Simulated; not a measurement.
# WO3: the cost of one run

Method: DFT LDA, scalar-relativistic, plane waves, PAW.

## Step 1: The system as given

Symmetry: Pm-3m, No. 221, cubic system. Conventional cell: a = 3.806 Å, b = 3.806 Å, c = 3.806 Å, α = 90.00°, β = 90.00°, γ = 90.00°. Around W (site symmetry m-3m) lie 6 O at 1.90 Å. O (site symmetry 4/mmm) has 2 W at 1.90 Å as nearest neighbours.

As a file:

```xyz
4
Lattice="3.8062 0.0000 0.0000 0.0000 3.8062 0.0000 0.0000 0.0000 3.8062" Properties=species:S:1:pos:R:3 pbc="T T T"
W     0.0000    0.0000    0.0000
O     0.0000    0.0000    1.9031
O     0.0000    1.9031    0.0000
O     1.9031    0.0000    0.0000
```

Source of the structure: the Materials Project (structure only).

## Step 5: Plan of the scan

The energy is mapped over two homogeneous strains (x along [1 0 0], y along [0 1 0], z along [0 0 1] of the conventional cell).

First coordinate, engineering shear strain xy: 7 values from −22.0 %. Second coordinate, normal strain along z: 7 values from −4.00 %.

Nothing else is relaxed (symmetry fixes all fractional coordinates). Energies count from the relaxed crystal. Points are written as (first, second).

(The set-up runs are not shown.)

## Step 6: Grid point (0.0 %, −4.00 %)

File input.yaml:

```yaml
crystal:
  lattice:
    - [3.7766103528, 0.0, 0.0]
    - [0.0, 3.7766103528, 0.0]
    - [0.0, 0.0, 3.6255459387]
  atoms:
    - { symbol: W, position: [0.0, 0.0, 0.0] }
    - { symbol: O, position: [0.0, 0.0, 0.5] }
    - { symbol: O, position: [0.0, 0.5, 0.0] }
    - { symbol: O, position: [0.5, 0.0, 0.0] }
basis:
  ecutwfc: 520.0
kpoints:
  mp_grid: { grid: [10, 10, 10] }
hamiltonian:
  xc: lda
  pseudopotentials: { kind: paw, paw: { folder: soft_1 } }
scf:
  occupations: { method: gaussian, width: 0.05 }
output:
  forces: true
  stress: true
  eigenvalues: true
```

Run with:

```
$ dft run input.yaml --threads 1 --pin off --max-ram 2048MiB --backend cpu --events-out ev --progress --plain --runs-dir out
```

What time and memory should one allow on 1 thread of Arm Neoverse N1, shared host?

About 21 s, with a peak of 0.39 GiB.
